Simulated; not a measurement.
# Si₂Mo: two normal modes frozen in, part 2 of 3

A grid of calculations on Si2Mo (I4/mmm, No. 139; 3 atoms in the cell), to see where the energy is lowest and how it rises around there.

DFT PBE, scalar-relativistic, plane waves, PAW.

## 4. The zero of the map

input.yaml reads:

```yaml
crystal:
  lattice:
    - [-1.6084858705, 1.6084858705, 3.9366136217]
    - [1.6084858705, -1.6084858705, 3.9366136217]
    - [1.6084858705, 1.6084858705, -3.9366136217]
  atoms:
    - { symbol: Si, position: [0.3350971189, 0.3350971189, 0.0] }
    - { symbol: Si, position: [0.6649028811, 0.6649028811, 0.0] }
    - { symbol: Mo, position: [0.0, 0.0, 0.0] }
basis:
  ecutwfc: 420
kpoints:
  mp_grid: { grid: [18, 18, 18] }
hamiltonian:
  xc: pbe
  pseudopotentials: { kind: paw, paw: { folder: soft_1 } }
scf:
  occupations: { method: gaussian, width: 0.15 }
output:
  forces: true
  stress: true
  eigenvalues: true
  write_density: true
  write_potential: true
  elf: true
  volumetric_format: npy
```

On the command line:

```sh
$ dft run input.yaml --threads 2 --pin off --max-ram 4096MiB --backend cpu --events-out ev --progress --plain --runs-dir out
```

Log, cut to the lines that bear on the results:

```text
Warning: RAYON_NUM_THREADS=2 ignored (pool sized by the plan → 2); use --threads N
[...]
Pseudopotentials: kind: paw
Pseudopotential: Si, paw, valence charge 4, recommended cutoff 420 eV (normal), <dir>
Pseudopotential: Mo, paw, valence charge 14, recommended cutoff 420 eV (normal), <dir>
Functional definition: PBE
[...]
Crystal: 3 atoms, lattice volume = 40.740 Å³
[...]
  atom   3  Mo     0.00000000    -0.00000000     0.00000000
[...]
--- Stress (GPa, compression-positive) ---
       -0.000681       0.000000       0.000000
        0.000000      -0.000681       0.000000
        0.000000       0.000000       0.012066
  P = ⅓ Tr σ = 0.0036 GPa (0.036 kbar)
--- Band table (eV; the first three rows and the last of 480) ---
  k-point 0: bands = ["-45.0149", "-19.1519", "-19.0820", "-19.0820", "2.4017", "9.4148", "12.2993", "12.7328", "13.1374", "13.1374", "16.0785", "18.7965", "18.9720", "19.1937", "19.1937"]
[...]
```

It took 9 s on 2 threads of Arm Neoverse V2, shared host; peak memory 0.52 GiB.

Axes a, b and c in the maps are those of this run's conventional cell (a, b, c = 3.217, 3.217, 7.873 Å).

Density in a lattice plane of the grid's cell (edges 3.22 and 7.87 Å, at 0.000 of the third edge), which holds Si and Mo.

Ten even steps from '0' (0.14 e/Å³) to '9' (7.00 e/Å³):
```
8620000026
2100000001
0000000000
0000000000
0000000000
0000000000
0000000000
0000000000
0000000000
0000000000
0000000000
0000000000
0000000000
0000000000
0000000000
0000000000
0000000000
2100000001
8620000026
9940000049
```
Columns run along the first of these edges and rows up along the second, over one cell in 10 and 20 even steps from the bottom left corner. Atoms in the plane (fractional): Si at (0.00, 0.34), Si at (0.00, 0.66), Mo at (0.00, 0.00).

ELF in the same plane.

Ten even steps from ' ' (0.11) to '@' (0.72):
```
@@@@##....==....##@@
++++::..--==--..::++
::::--------------::
@@@@##==..  ..==##@@
@@@@%%==..  ..==%%@@
==--++++::  ::++++--
**--**%%++--++%%**--
::++%%%%**==**%%%%++
**####**++==++**####
++++++++==--==++++++
**####**++==++**####
::++%%%%**==**%%%%++
**--**%%++--++%%**--
==--++++::  ::++++--
@@@@%%==..  ..==%%@@
@@@@##==..  ..==##@@
::::--------------::
++++::..--==--..::++
@@@@##....==....##@@
--##%%::..--..::%%##
```
Columns run along the first of these edges and rows up along the second, over one cell in 10 and 20 even steps from the bottom left corner. Atoms in the plane (fractional): Si at (0.00, 0.34), Si at (0.00, 0.66), Mo at (0.00, 0.00).

Both are smooth fields of the valence electrons: close to the nuclei they are not physical.

Outside the cores ELF peaks at 0.78 on the Si–Mo line, 0.9 Å from Si.

## 5. Normal modes

input.yaml: that of step 4 with these lines changed.

```diff
@@ -19,8 +19,8 @@
 output:
-  forces: true
-  stress: true
   eigenvalues: true
-  write_density: true
-  write_potential: true
-  elf: true
-  volumetric_format: npy
+phonons:
+  method: fd
+  supercell: [1, 1, 1]
+  amplitude: 0.02
+  eigenvectors: true
+  dielectric: false
```

On the command line:

```sh
$ dft run input.yaml --threads 2 --pin off --max-ram 4096MiB --backend cpu --events-out ev --progress --plain --runs-dir out
```

Log, cut to the lines that bear on the results:

```text
Warning: RAYON_NUM_THREADS=2 ignored (pool sized by the plan → 2); use --threads N
[...]
Pseudopotentials: kind: paw
Pseudopotential: Si, paw, valence charge 4, recommended cutoff 420 eV (normal), <dir>
Pseudopotential: Mo, paw, valence charge 14, recommended cutoff 420 eV (normal), <dir>
Functional definition: PBE
[...]
Crystal: 3 atoms, lattice volume = 40.740 Å³
[...]
  ASR residual: 9.833e-4 → 0.000e0 eV/Å²; symmetrization residual: 5.253e-4 eV/Å²
  largest component of a force at the reference: 2.3e-5 eV/Å
  ASR residual per site (eV/Å²): 5.38e-4 5.38e-4 9.83e-4
  Γ frequencies (cm⁻¹): 0.00 0.00 0.00 266.70 266.70 308.79 320.18 320.18 424.52
  density of states and harmonic sums: on the 21×21×27 q-mesh, interpolated from the force constants of a 1×1×1 supercell (no non-analytic term)
  largest difference from the sums on the solved wave vectors: F 4.80e-1 eV, S 7.38e-4 and C_V 2.58e-4 eV/K
[...]
```

Wall time 87 s (2 threads of Arm Neoverse V2, shared host); peak memory 1.3 GiB.

The modes, lowest first (cm⁻¹, without the LO–TO term): 1: 0, 2: 0, 3: 0, 4: 267, 5: 267, 6: 309, 7: 320, 8: 320, 9: 425. Three modes near zero are the rigid translations.

## 6. Plan of the scan

The energy is mapped over two normal modes frozen in (zone-centre modes of the cell shown).

The axes are (1) amplitude of mode 4 (267 cm⁻¹), largest displacement: 7 values from −0.161 Å; (2) amplitude of mode 7 (320 cm⁻¹), largest displacement: 7 values from −0.119 Å.

Nothing else is relaxed (the cell and all other modes fixed). Energies count from the relaxed high-symmetry cell. Points are written as (first, second).

The patterns, per unit of each coordinate (Å):

```tsv
atom	x1	y1	z1	x2	y2	z2
Si1	1.000	0.000	0.000	1.000	0.000	0.000
Si2	1.000	0.000	0.000	-1.000	0.000	0.000
Mo3	-0.585	0.000	0.000	0.000	0.000	0.000
```

Below, 8 of the grid's runs; all are launched alike.

## 7. Grid point (−0.161 Å, −0.040 Å)

input.yaml reads:

```yaml
crystal:
  lattice:
    - [-1.6084858705, 1.6084858705, 3.9366136217]
    - [1.6084858705, -1.6084858705, 3.9366136217]
    - [1.6084858705, 1.6084858705, -3.9366136217]
  atoms:
    - { symbol: Si, position: [0.3350971189, 0.2727092535, -0.0623878654] }
    - { symbol: Si, position: [0.6649028811, 0.6271966127, -0.0377062684] }
    - { symbol: Mo, position: [0.0, 0.0292980068, 0.0292980068] }
basis:
  ecutwfc: 420
kpoints:
  mp_grid: { grid: [18, 18, 18] }
hamiltonian:
  xc: pbe
  pseudopotentials: { kind: paw, paw: { folder: soft_1 } }
scf:
  occupations: { method: gaussian, width: 0.15 }
output:
  forces: true
  stress: true
  eigenvalues: true
  write_density: true
  write_potential: true
  elf: true
  volumetric_format: npy
```

On the command line:

```sh
$ dft run input.yaml --threads 2 --pin off --max-ram 4096MiB --backend cpu --events-out ev --progress --plain --runs-dir out
```

Log:

```text
Warning: RAYON_NUM_THREADS=2 ignored (pool sized by the plan → 2); use --threads N
Engine: dft, aarch64-unknown-linux-gnu
Pseudopotentials: kind: paw
Pseudopotential: Si, paw, valence charge 4, recommended cutoff 420 eV (normal), <dir>
Pseudopotential: Mo, paw, valence charge 14, recommended cutoff 420 eV (normal), <dir>
Functional definition: PBE
  parameter kappa = 0.804
  parameter beta = 0.06672455060314922
  exchange = pbe_x(kappa = kappa, mu = beta*pi^2/3)
  correlation = pbe_c(beta = beta)
Crystal: 3 atoms, lattice volume = 40.740 Å³
Basis set: ecut = 420 eV, 793 PW (Γ), exchange–correlation on 64×64×64 points (8 copies of the dense FFT grid, shifted against one another)
Bands: 15, of which v1, the nominal top of the filled ones, is band 11 counted from 1 (10 counted from 0)
Symmetry: 2 space group operations
Space group: Cm (ITA 8), of the structure as read, at distance tolerance 3.4e-5 Å
k-points: 1550 of 5832 (time reversal used)
Non-local potential: Si, projectors of the file, l = 0: 2, l = 1: 2, l = 2: 1
Non-local potential: Mo, projectors of the file, l = 0: 3, l = 1: 2, l = 2: 2, l = 3: 1
PAW form: soft (Blöchl's): semilocal exchange-correlation on the pseudo side does not see the compensation charge
PAW one-centre angular grid: Si, 110 points (default); XC on 64 Gauss nodes
PAW one-centre angular grid: Mo, 590 points (default); XC on 64 Gauss nodes
Initial density: superposition of atomic densities (chi_scale 0.1, normalization cell, long waves kept (reshape's long-wave potential 0.00 eV rms))
Initial wavefunctions: pseudopotential atomic-orbital guess
Functional: x = pbe(κ = 0.804, μ = 0.2195149727645171), c = pbe(β = 0.06672455060314922)
SCF iter   1: F=—  HF=-6230.021034 eV  |F-HF|=—  |Δ(HF+E_count)|=         —  Δρ=9.11e-2  dr2=5.00e0  ethr=3.10e-3  ⟨swp⟩=5.4  Hψ=134668  notcnv=0
preconditioner: auto → Kerker (q_TF=auto, 2.462 Å⁻¹)  [metal: Δε(μ)=0.004 eV  Ē_g=8.000 eV  σ=0.150 eV  W_gap=0.02  n_scr=10 (ndim 8)  ℏωp=21.8 eV  f_vac=0.000  D(μ)=0.33/eV (n_scr^D=0)]
SCF iter   2: F=—  HF=-6228.911974 eV  |F-HF|=—  |Δ(HF+E_count)|=    1.11e0  Δρ=3.19e-2  dr2=3.19e-1  ethr=3.10e-3  ⟨swp⟩=2.4  Hψ=58073  notcnv=0
SCF iter   3: F=—  HF=-6228.857799 eV  |F-HF|=—  |Δ(HF+E_count)|=   5.42e-2  Δρ=1.55e-2  dr2=7.80e-2  ethr=1.45e-3  ⟨swp⟩=2.8  Hψ=36198  notcnv=0
SCF iter   4: F=—  HF=-6228.842245 eV  |F-HF|=—  |Δ(HF+E_count)|=   1.56e-2  Δρ=2.39e-3  dr2=2.61e-3  ethr=3.55e-4  ⟨swp⟩=2.6  Hψ=35957  notcnv=0
SCF iter   5: F=—  HF=-6228.841638 eV  |F-HF|=—  |Δ(HF+E_count)|=   6.07e-4  Δρ=3.81e-4  dr2=1.07e-4  ethr=1.18e-5  ⟨swp⟩=2.7  Hψ=37818  notcnv=0
SCF iter   6: F=—  HF=-6228.841618 eV  |F-HF|=—  |Δ(HF+E_count)|=   2.03e-5  Δρ=3.54e-5  dr2=6.17e-7  ethr=4.88e-7  ⟨swp⟩=2.3  Hψ=30667  notcnv=0
SCF iter   7: F=—  HF=-6228.841629 eV  |F-HF|=—  |Δ(HF+E_count)|=   1.16e-5  Δρ=6.64e-6  dr2=1.98e-8  ethr=4.55e-10  ⟨swp⟩=9.8  Hψ=169862  notcnv=0
SCF iter   8: F=-6228.841629 eV  HF=-6228.841629 eV  |F-HF|=1.46e-10  |Δ(HF+E_count)|=   2.02e-9  Δρ=9.21e-7  dr2=3.74e-10  ethr=9.01e-11  ⟨swp⟩=4.8  Hψ=117513  notcnv=0
SCF 1 converged in 8 iterations: F = -6228.841629 eV  dr2 = 3.74e-10
SCF converged after 8 iterations
Free energy (F): -6228.841629 eV
Harris-Foulkes:  -6228.841629 eV  (|F-HF|=1.46e-10)
Internal energy: -6228.838761 eV  (E = F + TS)
E sigma→0 (E₀):  -6228.840195 eV
Entropy (-TS):   -0.002868 eV (-0.956 meV/atom)
Fermi energy:    15.699243 eV
--- Per-component energies (eV) ---
  E_band       = -51.618587
  E_kinetic    = 512.388867
  E_local      = -1147.946173  (includes V_loc(G=0)·N_el)
  E_nonlocal   = 193.011161
  E_hartree    = 437.544643
  E_xc         = -293.314745
  E_vxc        = -320.947719  (∫ρ·V_xc dr)
  E_paw        = -4235.179078  (= ΣΔE_a)
  E_vpaw       = -163.214010  (= ΣTr[D̂ρ^β])
  E_aug_tail   = 0.000123  (compensation charges beyond the density's cutoff)
  E_ewald      = -1695.343558
  E_smearing   = -0.002868  (= −TS)
  E_closure    = 0.000000  (closes the sum)
  Σ components = -6228.841629   (vs F -6228.841629, Δ=0.00e0)
--- Forces (eV/Å), atoms counted from 1 ---
  atom   1  Si     1.60899080     0.00000000    -0.50227031
  atom   2  Si     0.77891265     0.00000000     0.18559281
  atom   3  Mo    -2.38789802     0.00000000     0.31667698
  max |Σ_I F_I| component: 5.43e-6 eV/Å
--- Stress (GPa, compression-positive) ---
        3.335379       0.000000      -0.488151
        0.000000       7.000176       0.000000
       -0.488151       0.000000       3.412719
  P = ⅓ Tr σ = 4.5828 GPa (45.828 kbar)
--- Band table (eV; the first three rows and the last of 1550) ---
  k-point 0: bands = ["-44.9660", "-19.1395", "-19.0607", "-19.0230", "2.3973", "9.4256", "12.1850", "12.5741", "12.9898", "13.3979", "15.9034", "18.0817", "18.8351", "19.3458", "19.5690"]
  k-point 1: bands = ["-44.9650", "-19.1383", "-19.0677", "-19.0293", "2.4917", "9.5081", "11.8511", "12.5974", "12.8739", "13.6310", "15.6203", "18.0358", "18.8241", "19.1540", "19.4803"]
  k-point 2: bands = ["-44.9620", "-19.1352", "-19.0878", "-19.0470", "2.7709", "9.7372", "11.3367", "12.3060", "12.6796", "14.1401", "14.8848", "17.7632", "18.9206", "19.1023", "19.4697"]
  k-point 1549: bands = ["-44.9655", "-19.1620", "-19.0623", "-19.0252", "4.2495", "5.7392", "12.0301", "13.4599", "14.8951", "15.0662", "15.1218", "15.7372", "16.4109", "20.4492", "20.5640"]
```

Wall time 60 s (2 threads of Arm Neoverse V2, shared host); peak memory 1.2 GiB.

The maps below are laid out on this run's own conventional cell (a, b, c = 8.505, 3.217, 3.217 Å).

Density in a lattice plane of the grid's cell (edges 8.51 and 3.22 Å, at 0.000 of the third edge), which holds Si and Mo.

Values in e/Å³, 6 rows by 12 columns:
```
5.43 0.89 0.24 0.16 0.19 0.28 0.29 0.45 0.21 0.41 0.38 2.74
0.70 0.27 0.19 0.17 0.33 0.43 0.35 0.36 0.16 0.41 0.32 0.81
0.22 0.22 0.20 0.33 0.24 0.36 0.32 0.35 0.33 0.26 0.23 0.26
0.33 0.43 0.31 0.40 0.15 0.35 0.25 0.27 0.22 0.15 0.19 0.22
3.31 2.11 0.39 0.43 0.31 0.30 0.21 0.22 0.20 0.19 0.22 0.48
7.02 2.83 0.34 0.29 0.24 0.22 0.23 0.30 0.36 0.35 0.32 2.23
```
Columns run along the first of these edges and rows up along the second, over one cell in 12 and 6 even steps from the bottom left corner. Atoms in the plane (fractional): Si at (0.66, 0.73), Si at (0.34, 0.37), Mo at (1.00, 0.97).

ELF in the same plane.

Values, 6 rows by 12 columns:
```
0.68 0.32 0.31 0.14 0.28 0.51 0.43 0.67 0.35 0.66 0.39 0.60
0.22 0.29 0.26 0.18 0.55 0.68 0.50 0.42 0.42 0.72 0.34 0.31
0.31 0.34 0.33 0.55 0.33 0.43 0.46 0.50 0.48 0.47 0.31 0.28
0.15 0.21 0.44 0.65 0.45 0.47 0.43 0.56 0.38 0.13 0.26 0.32
0.63 0.57 0.39 0.70 0.42 0.61 0.38 0.40 0.30 0.21 0.34 0.22
0.33 0.59 0.34 0.50 0.43 0.41 0.34 0.55 0.55 0.56 0.45 0.57
```
Columns run along the first of these edges and rows up along the second, over one cell in 12 and 6 even steps from the bottom left corner. Atoms in the plane (fractional): Si at (0.66, 0.73), Si at (0.34, 0.37), Mo at (1.00, 0.97).

Both are smooth fields of the valence electrons: close to the nuclei they are not physical.

Outside the cores ELF peaks at 0.79 on the Si–Mo line, 0.9 Å from Si; 0.64 beside Si, off the lines to its neighbours, 1.0 Å from Si.

On the map this point reads 320 meV.

## 8. Changed: mp_grid.grid [6, 6, 6], mp_grid.shift [0.5, 0.5, 0.5], chi_scale 0.1, ecutwfc left out

input.yaml: that of step 7 with these lines changed.

```diff
@@ -9,6 +9,4 @@
     - { symbol: Mo, position: [0.0, 0.0292980068, 0.0292980068] }
-basis:
-  ecutwfc: 420
 kpoints:
-  mp_grid: { grid: [18, 18, 18] }
+  mp_grid: { grid: [6, 6, 6], shift: [0.5, 0.5, 0.5] }
 hamiltonian:
@@ -18,9 +16,6 @@
   occupations: { method: gaussian, width: 0.15 }
+  initial_density: { chi_scale: 0.1 }
 output:
   forces: true
+  eigenvalues: true
   stress: true
-  eigenvalues: true
-  write_density: true
-  write_potential: true
-  elf: true
-  volumetric_format: npy
```

On the command line:

```sh
$ dft run input.yaml --threads 2 --pin off --max-ram 4096MiB --backend cpu --events-out ev --progress --plain --runs-dir out
```

Log, cut to the lines that bear on the results:

```text
Warning: RAYON_NUM_THREADS=2 ignored (pool sized by the plan → 2); use --threads N
[...]
Pseudopotentials: kind: paw
Pseudopotential: Si, paw, valence charge 4, recommended cutoff 420 eV (normal), <dir>
Pseudopotential: Mo, paw, valence charge 14, recommended cutoff 420 eV (normal), <dir>
Functional definition: PBE
[...]
Crystal: 3 atoms, lattice volume = 40.740 Å³
[...]
  atom   3  Mo    -2.39672744     0.00000000     0.31600713
[...]
--- Stress (GPa, compression-positive) ---
        3.095621       0.000000      -0.490394
        0.000000       7.009173       0.000000
       -0.490394       0.000000       3.578883
  P = ⅓ Tr σ = 4.5612 GPa (45.612 kbar)
--- Band table (eV; the first three rows and the last of 66) ---
  k-point 0: bands = ["-44.9571", "-19.1287", "-19.1193", "-19.0748", "3.2881", "9.5098", "11.3572", "11.6974", "12.8596", "13.8560", "14.4231", "17.6400", "18.7570", "19.0619", "19.8878"]
[...]
```

Run time: 1.9 s. Hardware: 2 threads of Arm Neoverse V2, shared host; peak memory 0.31 GiB.

```tsv
run	ending	energy change	pressure (GPa)	gap (eV)	force (eV/Å)	cycles	time
step 7	converged	0	4.6	0.00	2.41	8	60 s
variant	converged	-0.1 meV/atom	4.6	0.00	2.42	8	1.9 s
```


## 9. Grid point (−0.054 Å, −0.040 Å)

input.yaml reads:

```yaml
crystal:
  lattice:
    - [-1.6084858705, 1.6084858705, 3.9366136217]
    - [1.6084858705, -1.6084858705, 3.9366136217]
    - [1.6084858705, 1.6084858705, -3.9366136217]
  atoms:
    - { symbol: Si, position: [0.3350971189, 0.3060636031, -0.0290335158] }
    - { symbol: Si, position: [0.6649028811, 0.6605509622, -0.0043519189] }
    - { symbol: Mo, position: [0.0, 0.0097720681, 0.0097720681] }
basis:
  ecutwfc: 420
kpoints:
  mp_grid: { grid: [18, 18, 18] }
hamiltonian:
  xc: pbe
  pseudopotentials: { kind: paw, paw: { folder: soft_1 } }
scf:
  occupations: { method: gaussian, width: 0.15 }
output:
  forces: true
  stress: true
  eigenvalues: true
```

On the command line:

```sh
$ dft run input.yaml --threads 2 --pin off --max-ram 4096MiB --backend cpu --events-out ev --progress --plain --runs-dir out
```

Log, cut to the lines that bear on the results:

```text
Warning: RAYON_NUM_THREADS=2 ignored (pool sized by the plan → 2); use --threads N
[...]
Pseudopotentials: kind: paw
Pseudopotential: Si, paw, valence charge 4, recommended cutoff 420 eV (normal), <dir>
Pseudopotential: Mo, paw, valence charge 14, recommended cutoff 420 eV (normal), <dir>
Functional definition: PBE
[...]
Crystal: 3 atoms, lattice volume = 40.740 Å³
[...]
  atom   3  Mo    -0.79021509     0.00000000     0.10447480
[...]
--- Stress (GPa, compression-positive) ---
        0.505070       0.000000      -0.494984
        0.000000       1.057302       0.000000
       -0.494983       0.000000       0.538201
  P = ⅓ Tr σ = 0.7002 GPa (7.002 kbar)
--- Band table (eV; the first three rows and the last of 1550) ---
  k-point 0: bands = ["-45.0098", "-19.1570", "-19.0808", "-19.0700", "2.3979", "9.4144", "12.2815", "12.7090", "13.1093", "13.1783", "16.0588", "18.6546", "18.8975", "19.2415", "19.2920"]
[...]
```

It took 38 s on 2 threads of Arm Neoverse V2, shared host; peak memory 1.2 GiB.

On the map this point reads 50 meV.

## 10. Grid point (−0.161 Å, −0.119 Å)

input.yaml: that of step 9 with these lines changed.

```diff
@@ -6,5 +6,5 @@
   atoms:
-    - { symbol: Si, position: [0.3350971189, 0.3060636031, -0.0290335158] }
-    - { symbol: Si, position: [0.6649028811, 0.6605509622, -0.0043519189] }
-    - { symbol: Mo, position: [0.0, 0.0097720681, 0.0097720681] }
+    - { symbol: Si, position: [0.3350971189, 0.2480587416, -0.0870383773] }
+    - { symbol: Si, position: [0.6649028811, 0.6518471245, -0.0130557566] }
+    - { symbol: Mo, position: [0.0, 0.0292980068, 0.0292980068] }
 basis:
```

On the command line:

```sh
$ dft run input.yaml --threads 2 --pin off --max-ram 4096MiB --backend cpu --events-out ev --progress --plain --runs-dir out
```

Log, cut to the lines that bear on the results:

```text
Warning: RAYON_NUM_THREADS=2 ignored (pool sized by the plan → 2); use --threads N
[...]
Pseudopotentials: kind: paw
Pseudopotential: Si, paw, valence charge 4, recommended cutoff 420 eV (normal), <dir>
Pseudopotential: Mo, paw, valence charge 14, recommended cutoff 420 eV (normal), <dir>
Functional definition: PBE
[...]
Crystal: 3 atoms, lattice volume = 40.740 Å³
[...]
  atom   3  Mo    -2.36910621     0.00000000     0.94175347
[...]
--- Stress (GPa, compression-positive) ---
        3.956382       0.000000      -1.446205
        0.000000       9.503265       0.000000
       -1.446206       0.000000       4.833977
  P = ⅓ Tr σ = 6.0979 GPa (60.979 kbar)
--- Band table (eV; the first three rows and the last of 1550) ---
  k-point 0: bands = ["-44.9714", "-19.1730", "-19.0737", "-19.0010", "2.3676", "9.4059", "12.1413", "12.5908", "12.8964", "13.4410", "15.9349", "17.9339", "18.7563", "19.3941", "19.5575"]
[...]
```

Run time: 44 s. Hardware: 2 threads of Arm Neoverse V2, shared host; peak memory 1.2 GiB.

That is 452 meV from the zero.

## 11. Point (−0.054 Å, −0.079 Å)

input.yaml: that of step 10 with these lines changed.

```diff
@@ -6,5 +6,5 @@
   atoms:
-    - { symbol: Si, position: [0.3350971189, 0.2480587416, -0.0870383773] }
-    - { symbol: Si, position: [0.6649028811, 0.6518471245, -0.0130557566] }
-    - { symbol: Mo, position: [0.0, 0.0292980068, 0.0292980068] }
+    - { symbol: Si, position: [0.3350971189, 0.2937538897, -0.0413432292] }
+    - { symbol: Si, position: [0.6649028811, 0.6728606756, 0.0079577945] }
+    - { symbol: Mo, position: [0.0, 0.0097720681, 0.0097720681] }
 basis:
```

On the command line:

```sh
$ dft run input.yaml --threads 2 --pin off --max-ram 4096MiB --backend cpu --events-out ev --progress --plain --runs-dir out
```

Log, cut to the lines that bear on the results:

```text
Warning: RAYON_NUM_THREADS=2 ignored (pool sized by the plan → 2); use --threads N
[...]
Pseudopotentials: kind: paw
Pseudopotential: Si, paw, valence charge 4, recommended cutoff 420 eV (normal), <dir>
Pseudopotential: Mo, paw, valence charge 14, recommended cutoff 420 eV (normal), <dir>
Functional definition: PBE
[...]
Crystal: 3 atoms, lattice volume = 40.740 Å³
[...]
  atom   3  Mo    -0.78863461     0.00000000     0.20825939
[...]
--- Stress (GPa, compression-positive) ---
        0.837733       0.000000      -0.988225
        0.000000       2.014796       0.000000
       -0.988224       0.000000       1.045904
  P = ⅓ Tr σ = 1.2995 GPa (12.995 kbar)
--- Band table (eV; the first three rows and the last of 1550) ---
  k-point 0: bands = ["-45.0109", "-19.1736", "-19.0847", "-19.0562", "2.3865", "9.4075", "12.2761", "12.6975", "13.0714", "13.2037", "16.0703", "18.4833", "18.8718", "19.2479", "19.4272"]
[...]
```

Wall time 38 s (2 threads of Arm Neoverse V2, shared host); peak memory 1.2 GiB.

That is 100 meV from the zero.

[end of part 2 of 3]
